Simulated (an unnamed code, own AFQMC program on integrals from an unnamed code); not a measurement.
**The boron atom (doublet): quantum Monte Carlo beside coupled cluster, def2-TZVPP**

How near does AFQMC come to the top of the ladder for the boron atom (doublet)?

Method: def2-TZVPP, frozen cores; program: unnamed code, Gaussian basis, and an in-house AFQMC program on its integrals; all values are calculated.

The runs, in order: Full CI; PBE (unrestricted); r2SCAN (unrestricted); PBE0 (unrestricted); B3LYP (unrestricted); wB97M-V (unrestricted); B2PLYP (unrestricted); CCSD(T) on UHF; Full CI; Full CI (quartet); Phaseless AFQMC, CISD trial on UHF; Phaseless AFQMC, single-determinant trial on UHF; Free-projection AFQMC, CISD trial on UHF.

**1. The atom**

A free atom, in its lowest state of this spin that the program finds.

1 atom, charge 0, spin multiplicity 2.

**2. Full CI**

Input file in.yaml:

```yaml
crystal:
  periodic: [false, false, false]
  atoms:
    - {symbol: B, position_ang: [0.000000, 0.000000, 0.000000]}
basis:
  gaussian: {orbitals: def2-TZVPP}
magnetization: {spin_polarized: false, initial_magnetization: 1}
correlation: {method: fci, electrons: outside_noble_gas}
```

Started as:

```
$ dft run in.yaml --threads 1 --pin off --events-out ev --progress --plain --max-ram 24576MiB --backend cuda --devices 0, --max-vram 18GiB
```

What it wrote:

```text
Functional definition: HF
  name "HF"
  cite "Fock, Z. Phys. 61, 126 (1930) doi:10.1007/BF01340294"
  parent pbe
  exchange = exact_x
  correlation = 0
290 factors; integrals over basis functions are off by at most 4.9e-8 eV
mean field evaluation 1: about -666.9630 eV, gradient 3.9e0 eV
mean field evaluation 2: about -666.9630 eV, gradient 3.9e0 eV
mean field evaluation 4: about -667.4434 eV, gradient 9.1e-1 eV
mean field evaluation 8: about -667.4515 eV, gradient 2.3e-4 eV
mean field evaluation 16: about -667.4515 eV, gradient 8.6e-5 eV
mean field evaluation 32: about -667.4515 eV, gradient 3.1e-6 eV
mean field -667.45150492 eV, -24.5283903910 hartree, gradient 3.1e-6 eV, S^2 0.750000; 3 other end points of the search recorded, 0 dependent functions left out
1 core orbitals not correlated: weight in the atoms' cores, before any rotation towards them, 1.000 or more for the frozen orbitals, at most 0.000 for the correlated occupied ones
reference -667.45150492 eV, -24.5283903910 hartree; 2, 1 occupied and 28, 29 virtual orbitals, 290 factors
state -669.35414220 eV, -24.5983110213 hartree
Total energy: -669.35414220 eV, -24.5983110213 hartree
```

Run time: 92 s. Hardware: 1 × NVIDIA H100 80GB HBM3 with 1 thread of AMD EPYC 7R13 (Zen 3), shared host.

From the report: 1,675 determinants, symmetry B3u.

**3. PBE (unrestricted)**

Input file in.yaml:

```yaml
crystal:
  periodic: [false, false, false]
  atoms:
    - {symbol: B, position_ang: [0.000000, 0.000000, 0.000000]}
basis:
  gaussian: {orbitals: def2-TZVPP}
magnetization: {spin_polarized: true, initial_magnetization: 1}
hamiltonian: {xc: {name: PBE}}
output: {orbitals: {seedname: orbitals}}
```

Started as:

```
$ dft run in.yaml --threads 1 --pin off --events-out ev --progress --plain --max-ram 8192MiB --backend cpu
```

What it wrote:

```text
Functional definition: PBE
  name "PBE"
  cite "Perdew, Burke & Ernzerhof, Phys. Rev. Lett. 77, 3865 (1996) doi:10.1103/PhysRevLett.77.3865"
  parent pbe
  parameter kappa = 0.804
  parameter beta = 0.06672455060314922
  exchange = pbe_x(kappa = kappa, mu = beta*pi^2/3)
  correlation = pbe_c(beta = beta)
169 factors; their error is unknown
mean field evaluation 1: about -669.5615 eV, gradient 3.5e0 eV
mean field evaluation 2: about -669.6516 eV, gradient 1.6e0 eV
mean field evaluation 4: about -669.6764 eV, gradient 1.8e-2 eV
mean field evaluation 8: about -669.6744 eV, gradient 5.2e-4 eV
mean field evaluation 16: about -669.6744 eV, gradient 6.8e-4 eV
mean field -669.67443741 eV, -24.6100816532 hartree, gradient 2.0e-5 eV, S^2 0.753232; 2 other end points of the search recorded, 0 dependent functions left out
reference -669.67446552 eV, -24.6100826861 hartree; 3, 2 occupied and 28, 29 virtual orbitals, 169 factors
Total energy: -669.67446552 eV, -24.6100826861 hartree
```

Wall time 0.37 s (1 thread of AMD EPYC 7R13 (Zen 3), shared host).

From the report: ⟨S²⟩ of the determinant 0.753 (pure doublet: 0.75).

**4. r2SCAN (unrestricted)**

Edit in.yaml of step 3 so:

```diff
@@ -7,3 +7,2 @@
 magnetization: {spin_polarized: true, initial_magnetization: 1}
-hamiltonian: {xc: {name: PBE}}
-output: {orbitals: {seedname: orbitals}}
+hamiltonian: {xc: {name: r2SCAN}}
```

The command is unchanged.

What it wrote:

```text
Functional definition: r2SCAN
  name "r2SCAN"
  cite "Furness, Kaplan, Ning, Perdew & Sun, J. Phys. Chem. Lett. 11, 8208 (2020) doi:10.1021/acs.jpclett.0c02405"
  cite "Furness, Kaplan, Ning, Perdew & Sun, J. Phys. Chem. Lett. 11, 9248 (2020) doi:10.1021/acs.jpclett.0c03077"
  parent r2scan
  parameter k0 = 0.174
  parameter k1 = 0.065
  parameter a1 = 4.9479
  exchange = r2scan_x(k0 = k0, k1 = k1, a1 = a1)
  correlation = r2scan_c
169 factors; their error is unknown
mean field evaluation 1: about -670.2989 eV, gradient 3.6e0 eV
mean field evaluation 2: about -670.3946 eV, gradient 9.0e-1 eV
mean field evaluation 4: about -670.4019 eV, gradient 1.6e-2 eV
mean field evaluation 8: about -670.4000 eV, gradient 1.4e-3 eV
mean field evaluation 16: about -670.4093 eV, gradient 6.4e-4 eV
mean field evaluation 32: about -670.3540 eV, gradient 6.2e-1 eV
mean field -670.40002475 eV, -24.6367464959 hartree, gradient 2.5e-5 eV, S^2 0.757362; 4 other end points of the search recorded, 0 dependent functions left out
reference -670.40003761 eV, -24.6367469688 hartree; 3, 2 occupied and 28, 29 virtual orbitals, 169 factors
Total energy: -670.40003761 eV, -24.6367469688 hartree
```

Run time: 1 s. Hardware: 1 thread of AMD EPYC 7R13 (Zen 3), shared host.

From the report: ⟨S²⟩ of the determinant 0.757 (pure doublet: 0.75).

**5. PBE0 (unrestricted)**

Edit in.yaml of step 4 so:

```diff
@@ -7,2 +7,3 @@
 magnetization: {spin_polarized: true, initial_magnetization: 1}
-hamiltonian: {xc: {name: r2SCAN}}
+hamiltonian: {xc: {name: PBE0}}
+output: {orbitals: {seedname: orbitals}}
```

The command is unchanged.

What it wrote:

```text
Functional definition: PBE0
  name "PBE0"
  cite "Adamo & Barone, J. Chem. Phys. 110, 6158 (1999) doi:10.1063/1.478522"
  cite "Perdew, Burke & Ernzerhof, Phys. Rev. Lett. 77, 3865 (1996) doi:10.1103/PhysRevLett.77.3865"
  parent pbe
  parameter a = 0.25
  parameter kappa = 0.804
  parameter beta = 0.06672455060314922
  exchange = (1 - a)*pbe_x(kappa = kappa, mu = beta*pi^2/3) + a*exact_x
  correlation = pbe_c(beta = beta)
169 factors; their error is unknown
mean field evaluation 1: about -669.8241 eV, gradient 2.9e0 eV
mean field evaluation 2: about -669.8941 eV, gradient 6.5e-1 eV
mean field evaluation 4: about -669.8985 eV, gradient 9.7e-3 eV
mean field evaluation 8: about -669.8974 eV, gradient 7.1e-4 eV
mean field -669.89741280 eV, -24.6182758475 hartree, gradient 4.6e-6 eV, S^2 0.754175; 0 other end points of the search recorded, 0 dependent functions left out
reference -669.89743460 eV, -24.6182766488 hartree; 3, 2 occupied and 28, 29 virtual orbitals, 169 factors
Total energy: -669.89743460 eV, -24.6182766488 hartree
```

Wall time 0.24 s (1 thread of AMD EPYC 7R13 (Zen 3), shared host).

From the report: ⟨S²⟩ of the determinant 0.754 (pure doublet: 0.75).

**6. B3LYP (unrestricted)**

Edit in.yaml of step 5 so:

```diff
@@ -7,3 +7,2 @@
 magnetization: {spin_polarized: true, initial_magnetization: 1}
-hamiltonian: {xc: {name: PBE0}}
-output: {orbitals: {seedname: orbitals}}
+hamiltonian: {xc: {name: B3LYP}}
```

Launched as before.

What it wrote:

```text
Functional definition: B3LYP
  name "B3LYP"
  cite "Stephens, Devlin, Chabalowski & Frisch, J. Phys. Chem. 98, 11623 (1994) doi:10.1021/j100096a001"
  cite "Becke, Phys. Rev. A 38, 3098 (1988) doi:10.1103/PhysRevA.38.3098"
  cite "Lee, Yang & Parr, Phys. Rev. B 37, 785 (1988) doi:10.1103/PhysRevB.37.785"
  cite "Vosko, Wilk & Nusair, Can. J. Phys. 58, 1200 (1980) doi:10.1139/p80-159"
  parameter a0 = 0.2
  parameter ax = 0.72
  parameter ac = 0.81
  exchange = (1 - a0 - ax)*slater_x + ax*b88_x + a0*exact_x
  correlation = (1 - ac)*vwn_rpa_c + ac*lyp_c
169 factors; their error is unknown
mean field evaluation 1: about -671.0644 eV, gradient 3.0e0 eV
mean field evaluation 2: about -671.1347 eV, gradient 8.2e-1 eV
mean field evaluation 4: about -671.1407 eV, gradient 9.8e-3 eV
mean field evaluation 8: about -671.1393 eV, gradient 5.3e-4 eV
mean field -671.13928650 eV, -24.6639138642 hartree, gradient 1.3e-5 eV, S^2 0.753484; 0 other end points of the search recorded, 0 dependent functions left out
reference -671.13943837 eV, -24.6639194455 hartree; 3, 2 occupied and 28, 29 virtual orbitals, 169 factors
Total energy: -671.13943837 eV, -24.6639194455 hartree
```

Run time: 0.24 s. Hardware: 1 thread of AMD EPYC 7R13 (Zen 3), shared host.

From the report: ⟨S²⟩ of the determinant 0.753 (pure doublet: 0.75).

**7. wB97M-V (unrestricted)**

Edit in.yaml of step 6 so:

```diff
@@ -7,2 +7,3 @@
 magnetization: {spin_polarized: true, initial_magnetization: 1}
-hamiltonian: {xc: {name: B3LYP}}
+hamiltonian: {xc: {name: wB97M-V}}
+output: {orbitals: {seedname: orbitals}}
```

The command is unchanged.

What it wrote, cut to the lines that bear on the results:

```text
Functional definition: wB97M-V
  name "wB97M-V"
  cite "Mardirossian & Head-Gordon, J. Chem. Phys. 144, 214110 (2016) doi:10.1063/1.4952647"
  cite "Becke, J. Chem. Phys. 107, 8554 (1997) doi:10.1063/1.475007"
  cite "Vydrov & Van Voorhis, J. Chem. Phys. 133, 244103 (2010) doi:10.1063/1.3521275"
  # Of w^i u^j: cxij and so on, Table III.
[...]
  gx(w, u) = 1 - cx + cx01*u + cx10*w
  gss(w, u) = css00 + css04*u^4 + css10*w + css20*w^2 + css43*w^4*u^3
  gos(w, u) = cos00 + cos10*w + (cos20 + cos21*u)*w^2 + (cos60 + cos61*u)*w^6
[...]
      + integral(e_c_pw_mod_opposite_spin*gos(b97_w_opposite, b97_u_opposite)) + vv10(b, c)
169 factors; their error is unknown
46 factors; integrals over basis functions are off by at most 7.4e-5 eV
[...]
mean field -670.75045830 eV, -24.6496246916 hartree, gradient 1.3e-5 eV, S^2 0.750920; 0 other end points of the search recorded, 0 dependent functions left out
reference -670.75048759 eV, -24.6496257680 hartree; 3, 2 occupied and 28, 29 virtual orbitals, 169 factors
Total energy: -670.75048759 eV, -24.6496257680 hartree
```

Wall time 0.58 s (1 thread of AMD EPYC 7R13 (Zen 3), shared host).

From the report: ⟨S²⟩ of the determinant 0.751 (pure doublet: 0.75).

**8. B2PLYP (unrestricted)**

Edit in.yaml of step 7 so:

```diff
@@ -7,3 +7,3 @@
 magnetization: {spin_polarized: true, initial_magnetization: 1}
-hamiltonian: {xc: {name: wB97M-V}}
-output: {orbitals: {seedname: orbitals}}
+hamiltonian: {xc: {name: B2PLYP}}
+correlation: {electrons: outside_noble_gas}
```

Same command.

What it wrote, cut to the lines that bear on the results:

```text
Functional definition: B2PLYP
  name "B2PLYP"
  cite "Grimme, J. Chem. Phys. 124, 034108 (2006) doi:10.1063/1.2148954"
  cite "Becke, Phys. Rev. A 38, 3098 (1988) doi:10.1103/PhysRevA.38.3098"
  cite "Lee, Yang & Parr, Phys. Rev. B 37, 785 (1988) doi:10.1103/PhysRevB.37.785"
[...]
190 factors; integrals over basis functions are off by at most 9.3e-5 eV
[...]
mean field -669.94530267 eV, -24.6200357679 hartree, gradient 2.7e-6 eV, S^2 0.755676; 0 other end points of the search recorded, 0 dependent functions left out
1 core orbitals not correlated: weight in the atoms' cores, before any rotation towards them, 1.000 or more for the frozen orbitals, at most 0.000 for the correlated occupied ones
reference -669.94539979 eV, -24.6200393371 hartree; 2, 1 occupied and 28, 29 virtual orbitals, 190 factors
second order -1.55359595 eV of doubles, -0.00000000 eV of singles
Total energy: -670.36487070 eV, -24.6354546086 hartree
```

Run time: 0.49 s. Hardware: 1 thread of AMD EPYC 7R13 (Zen 3), shared host.

From the report: ⟨S²⟩ of the determinant 0.756 (pure doublet: 0.75).

(Continued in part 2 of 2.)
